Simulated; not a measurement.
# TiO2: freezing in a mode

The task, for TiO2: trace the energy along mode 4.

Computed with an electronic-structure code (DFT r2SCAN+U, scalar-relativistic, plane waves, PAW, unless a step's input says otherwise).

### Step 1. Starting point

Symmetry: P4_2/mnm, No. 136, tetragonal system. Conventional cell: a = 4.597 Å, b = 4.597 Å, c = 2.993 Å, α = 90.00°, β = 90.00°, γ = 90.00°. Around Ti (site symmetry mmm) lie 6 O at 1.96 to 1.98 Å. Around O (site symmetry m2m) lie 3 Ti at 1.96 to 1.98 Å.

Coordinates:

```
Ti O
1.0
     4.59736    0.00000    0.00000
     0.00000    4.59736    0.00000
     0.00000    0.00000    2.99288
Ti O
2 4
Direct
  0.00000 0.00000 0.00000
  0.50000 0.50000 0.50000
  0.30514 0.30514 0.00000
  0.19486 0.80514 0.50000
  0.69486 0.69486 0.00000
  0.80514 0.19486 0.50000
```

It is the result of an earlier relaxation at this level (volume 10.54 Å³/atom; gap on the mesh: 2.70 eV).

### Step 2. The reference cell

Reference values: F = -7286.2063 eV; pressure 0.01 GPa; largest force 0.003 eV/Å; gap on the mesh 2.70 eV. It was computed beforehand with the settings of the runs below.

### Step 3. Next: freezing in a mode

Mode 4 of the phonon run on this cell, counted from the lowest, is frozen in: each atom moves by x times its row below, so x is the largest displacement.

```
atom      ux      uy     uz
 Ti1   0.000   0.000  0.000
 Ti2   0.000   0.000  0.000
  O3   0.707  -0.707  0.000
  O4  -0.707  -0.707  0.000
  O5  -0.707   0.707  0.000
  O6   0.707   0.707  0.000
```

### Step 4. At x = -0.120 Å

input.yaml reads:

```yaml
crystal:
  lattice:
    - [4.5973635523, 0.0, 0.0]
    - [0.0, 4.5973635523, 0.0]
    - [0.0, 0.0, 2.9928841877]
  atoms:
    - { symbol: Ti, position: [0.0, 0.0, 0.0] }
    - { symbol: Ti, position: [0.5, 0.5, 0.5] }
    - { symbol: O, position: [0.2866832537, 0.3235969381, 0.0] }
    - { symbol: O, position: [0.2133167463, 0.8235969381, 0.5] }
    - { symbol: O, position: [0.7133167463, 0.6764030619, 0.0] }
    - { symbol: O, position: [0.7866832537, 0.1764030619, 0.5] }
basis:
  ecutwfc: 500
kpoints:
  mp_grid: { grid: [6, 6, 8] }
hamiltonian:
  xc: r2scan
  hubbard: { sites: [{ species: Ti, l: d, u_eff: 4.0 }] }
scf:
  occupations: { method: gaussian, width: 0.05 }
output:
  forces: true
  stress: true
  eigenvalues: true
```

Command:

```console
> dft run input.yaml --threads 2 --pin off --max-ram 5120MiB --backend cpu --events-out ev --progress --plain --runs-dir out
```

The program printed, cut to the lines that bear on the results:

```text
Warning: RAYON_NUM_THREADS=2 ignored (pool sized by the plan → 2); use --threads N
Ti: projections on atomic orbitals take those of the free atom [Ne] 3s2 3p6 3d2 4s2, of charge +0.00 (hamiltonian.pseudopotentials.projection_atoms); the dataset's partial waves leave at most 4.1e-7 of an orbital's norm unspanned inside its sphere
O: projections on atomic orbitals take those of the free atom [He] 2s2 2p4, of charge +0.00 (hamiltonian.pseudopotentials.projection_atoms); the dataset's partial waves leave at most 1.9e-8 of an orbital's norm unspanned inside its sphere
[...]
Pseudopotentials: kind: paw
Pseudopotential: Ti, paw, valence charge 12, recommended cutoff 500 eV (meta_gga), Ti.paw
Pseudopotential: O, paw, valence charge 6, recommended cutoff 500 eV (meta_gga), O.paw
Functional definition: r2SCAN
[...]
Crystal: 6 atoms, lattice volume = 63.257 Å³
Basis set: ecut = 500 eV, 1591 PW (Γ), exchange–correlation on 144×144×96 points (64 copies of the dense FFT grid, shifted against one another)
Bands: 30, of which v1, the nominal top of the filled ones, is band 24 counted from 1 (23 counted from 0)
Symmetry: 8 space group operations
Space group: Pnnm (ITA 58), of the structure as read, at distance tolerance 4.0e-5 Å
k-points: 80 of 288
[...]
SCF iter   1: F=—  HF=-7286.775017 eV  |F-HF|=—  |Δ(HF+E_count)|=         —  Δρ=1.09e-1  dr2=8.06e0  dr2_τ=1.09e0  ethr=3.10e-3  ⟨swp⟩=5.2  Hψ=9621  notcnv=0
[...]
SCF iter   9: F=-7286.167386 eV  HF=-7286.167386 eV  |F-HF|=2.40e-8  |Δ(HF+E_count)|=   1.72e-8  Δρ=6.57e-6  dr2=3.11e-8  dr2_τ=2.26e-9  ethr=2.08e-10  ⟨swp⟩=10.8  Hψ=10707  notcnv=0
[...]
SCF converged after 9 iterations
Free energy (F): -7286.167386 eV
[...]
E sigma→0 (E₀):  -7286.167386 eV
Fermi energy:    10.296696 eV
[...]
--- Forces (eV/Å), atoms counted from 1 ---
  atom   1  Ti    -0.00000000    -0.00000000     0.00000000
  atom   2  Ti     0.00000000     0.00000000     0.00000000
  atom   3  O      0.16053882    -0.08466525     0.00000000
  atom   4  O     -0.16053882    -0.08466525     0.00000000
  atom   5  O     -0.16053882     0.08466525     0.00000000
  atom   6  O      0.16053882     0.08466525     0.00000000
[...]
--- Stress (GPa, compression-positive) ---
       -2.963239       0.000000       0.000000
        0.000000       0.757134       0.000000
        0.000000       0.000000      -0.900497
  P = ⅓ Tr σ = -1.0355 GPa (-10.355 kbar)
--- Band table (eV; the first three rows and the last of 80) ---
[...]
Occupation matrices written to <dir>
```

Run time: 12 s. Hardware: 2 threads of AMD EPYC 7R43 (Zen 3), shared host; peak memory 0.77 GiB.

### Step 5. At x = 0.090 Å

input.yaml reads:

```yaml
crystal:
  lattice:
    - [4.5973635523, 0.0, 0.0]
    - [0.0, 4.5973635523, 0.0]
    - [0.0, 0.0, 2.9928841877]
  atoms:
    - { symbol: Ti, position: [0.0, 0.0, 0.0] }
    - { symbol: Ti, position: [0.5, 0.5, 0.5] }
    - { symbol: O, position: [0.3189827276, 0.2912974642, 0.0] }
    - { symbol: O, position: [0.1810172724, 0.7912974642, 0.5] }
    - { symbol: O, position: [0.6810172724, 0.7087025358, 0.0] }
    - { symbol: O, position: [0.8189827276, 0.2087025358, 0.5] }
basis:
  ecutwfc: 500
kpoints:
  mp_grid: { grid: [6, 6, 8] }
hamiltonian:
  xc: r2scan
  hubbard: { sites: [{ species: Ti, l: d, u_eff: 4.0 }] }
scf:
  occupations: { method: gaussian, width: 0.05 }
output:
  forces: true
  stress: true
  eigenvalues: true
```

Command:

```console
> dft run input.yaml --threads 2 --pin off --max-ram 5120MiB --backend cpu --events-out ev --progress --plain --runs-dir out
```

The program printed, cut to the lines that bear on the results:

```text
[...]
SCF converged after 9 iterations
Free energy (F): -7286.185082 eV
[...]
E sigma→0 (E₀):  -7286.185082 eV
Fermi energy:    10.313459 eV
[...]
--- Forces (eV/Å), atoms counted from 1 ---
  atom   1  Ti    -0.00000000    -0.00000000     0.00000000
  atom   2  Ti     0.00000000     0.00000000     0.00000000
  atom   3  O     -0.06452468     0.10906542     0.00000000
  atom   4  O      0.06452468     0.10906542     0.00000000
  atom   5  O      0.06452468    -0.10906542     0.00000000
  atom   6  O     -0.06452468    -0.10906542     0.00000000
[...]
--- Stress (GPa, compression-positive) ---
        0.780345       0.000000       0.000000
        0.000000      -2.032688       0.000000
        0.000000       0.000000      -0.495824
  P = ⅓ Tr σ = -0.5827 GPa (-5.827 kbar)
--- Band table (eV; the first three rows and the last of 80) ---
[...]
Occupation matrices written to <dir>
```

Wall time 12 s (2 threads of AMD EPYC 7R43 (Zen 3), shared host); peak memory 0.78 GiB.

### Step 6. At x = -0.060 Å

input.yaml reads:

```yaml
crystal:
  lattice:
    - [4.5973635523, 0.0, 0.0]
    - [0.0, 4.5973635523, 0.0]
    - [0.0, 0.0, 2.9928841877]
  atoms:
    - { symbol: Ti, position: [0.0, 0.0, 0.0] }
    - { symbol: Ti, position: [0.5, 0.5, 0.5] }
    - { symbol: O, position: [0.2959116748, 0.314368517, 0.0] }
    - { symbol: O, position: [0.2040883252, 0.814368517, 0.5] }
    - { symbol: O, position: [0.7040883252, 0.685631483, 0.0] }
    - { symbol: O, position: [0.7959116748, 0.185631483, 0.5] }
basis:
  ecutwfc: 500
kpoints:
  mp_grid: { grid: [6, 6, 8] }
hamiltonian:
  xc: r2scan
  hubbard: { sites: [{ species: Ti, l: d, u_eff: 4.0 }] }
scf:
  occupations: { method: gaussian, width: 0.05 }
output:
  forces: true
  stress: true
  eigenvalues: true
```

Command:

```console
> dft run input.yaml --threads 2 --pin off --max-ram 5120MiB --backend cpu --events-out ev --progress --plain --runs-dir out
```

The program printed, cut to the lines that bear on the results:

```text
Warning: RAYON_NUM_THREADS=2 ignored (pool sized by the plan → 2); use --threads N
Ti: projections on atomic orbitals take those of the free atom [Ne] 3s2 3p6 3d2 4s2, of charge +0.00 (hamiltonian.pseudopotentials.projection_atoms); the dataset's partial waves leave at most 4.1e-7 of an orbital's norm unspanned inside its sphere
O: projections on atomic orbitals take those of the free atom [He] 2s2 2p4, of charge +0.00 (hamiltonian.pseudopotentials.projection_atoms); the dataset's partial waves leave at most 1.9e-8 of an orbital's norm unspanned inside its sphere
[...]
[... 4 set-up lines as earlier in the session ...]
[...]
Crystal: 6 atoms, lattice volume = 63.257 Å³
[...]
SCF iter   9: F=-7286.197097 eV  HF=-7286.197097 eV  |F-HF|=1.93e-8  |Δ(HF+E_count)|=   1.15e-8  Δρ=5.94e-6  dr2=2.53e-8  dr2_τ=1.95e-9  ethr=2.08e-10  ⟨swp⟩=10.7  Hψ=10656  notcnv=0
[...]
SCF converged after 9 iterations
Free energy (F): -7286.197097 eV
[...]
E sigma→0 (E₀):  -7286.197097 eV
Fermi energy:    10.325688 eV
[...]
--- Forces (eV/Å), atoms counted from 1 ---
  atom   1  Ti     0.00000000     0.00000000     0.00000000
  atom   2  Ti     0.00000000     0.00000000     0.00000000
  atom   3  O      0.06650708    -0.04435080     0.00000000
  atom   4  O     -0.06650708    -0.04435080     0.00000000
  atom   5  O     -0.06650708     0.04435080     0.00000000
  atom   6  O      0.06650708     0.04435080     0.00000000
[...]
--- Stress (GPa, compression-positive) ---
       -1.223300       0.000000       0.000000
        0.000000       0.662642       0.000000
        0.000000       0.000000      -0.203414
  P = ⅓ Tr σ = -0.2547 GPa (-2.547 kbar)
--- Band table (eV; the first three rows and the last of 80) ---
[...]
Occupation matrices written to <dir>
```

Run time: 11 s. Hardware: 2 threads of AMD EPYC 7R43 (Zen 3), shared host; peak memory 0.77 GiB.

### Step 7. At x = 0.030 Å

input.yaml reads:

```yaml
crystal:
  lattice:
    - [4.5973635523, 0.0, 0.0]
    - [0.0, 4.5973635523, 0.0]
    - [0.0, 0.0, 2.9928841877]
  atoms:
    - { symbol: Ti, position: [0.0, 0.0, 0.0] }
    - { symbol: Ti, position: [0.5, 0.5, 0.5] }
    - { symbol: O, position: [0.3097543065, 0.3005258853, 0.0] }
    - { symbol: O, position: [0.1902456935, 0.8005258853, 0.5] }
    - { symbol: O, position: [0.6902456935, 0.6994741147, 0.0] }
    - { symbol: O, position: [0.8097543065, 0.1994741147, 0.5] }
basis:
  ecutwfc: 500
kpoints:
  mp_grid: { grid: [6, 6, 8] }
hamiltonian:
  xc: r2scan
  hubbard: { sites: [{ species: Ti, l: d, u_eff: 4.0 }] }
scf:
  occupations: { method: gaussian, width: 0.05 }
output:
  forces: true
  stress: true
  eigenvalues: true
```

Command:

```console
> dft run input.yaml --threads 2 --pin off --max-ram 5120MiB --backend cpu --events-out ev --progress --plain --runs-dir out
```

The program printed, cut to the lines that bear on the results:

```text
Warning: RAYON_NUM_THREADS=2 ignored (pool sized by the plan → 2); use --threads N
Ti: projections on atomic orbitals take those of the free atom [Ne] 3s2 3p6 3d2 4s2, of charge +0.00 (hamiltonian.pseudopotentials.projection_atoms); the dataset's partial waves leave at most 4.1e-7 of an orbital's norm unspanned inside its sphere
O: projections on atomic orbitals take those of the free atom [He] 2s2 2p4, of charge +0.00 (hamiltonian.pseudopotentials.projection_atoms); the dataset's partial waves leave at most 1.9e-8 of an orbital's norm unspanned inside its sphere
[...]
[... 4 set-up lines as earlier in the session ...]
[...]
Crystal: 6 atoms, lattice volume = 63.257 Å³
[...]
SCF iter   9: F=-7286.204057 eV  HF=-7286.204057 eV  |F-HF|=2.10e-8  |Δ(HF+E_count)|=   1.58e-8  Δρ=6.18e-6  dr2=2.74e-8  dr2_τ=2.10e-9  ethr=2.08e-10  ⟨swp⟩=10.7  Hψ=10671  notcnv=0
[...]
SCF converged after 9 iterations
Free energy (F): -7286.204057 eV
[...]
E sigma→0 (E₀):  -7286.204057 eV
Fermi energy:    10.333131 eV
[...]
--- Forces (eV/Å), atoms counted from 1 ---
  atom   1  Ti     0.00000000    -0.00000000     0.00000000
  atom   2  Ti     0.00000000     0.00000000     0.00000000
  atom   3  O     -0.02260512     0.03132704     0.00000000
  atom   4  O      0.02260512     0.03132704     0.00000000
  atom   5  O      0.02260512    -0.03132704     0.00000000
  atom   6  O     -0.02260512    -0.03132704     0.00000000
[...]
--- Stress (GPa, compression-positive) ---
        0.402320       0.000000       0.000000
        0.000000      -0.543774       0.000000
        0.000000       0.000000      -0.026623
  P = ⅓ Tr σ = -0.0560 GPa (-0.560 kbar)
--- Band table (eV; the first three rows and the last of 80) ---
[...]
Occupation matrices written to <dir>
```

It took 12 s on 2 threads of AMD EPYC 7R43 (Zen 3), shared host; peak memory 0.76 GiB.

(Continued in part 2 of 2.)
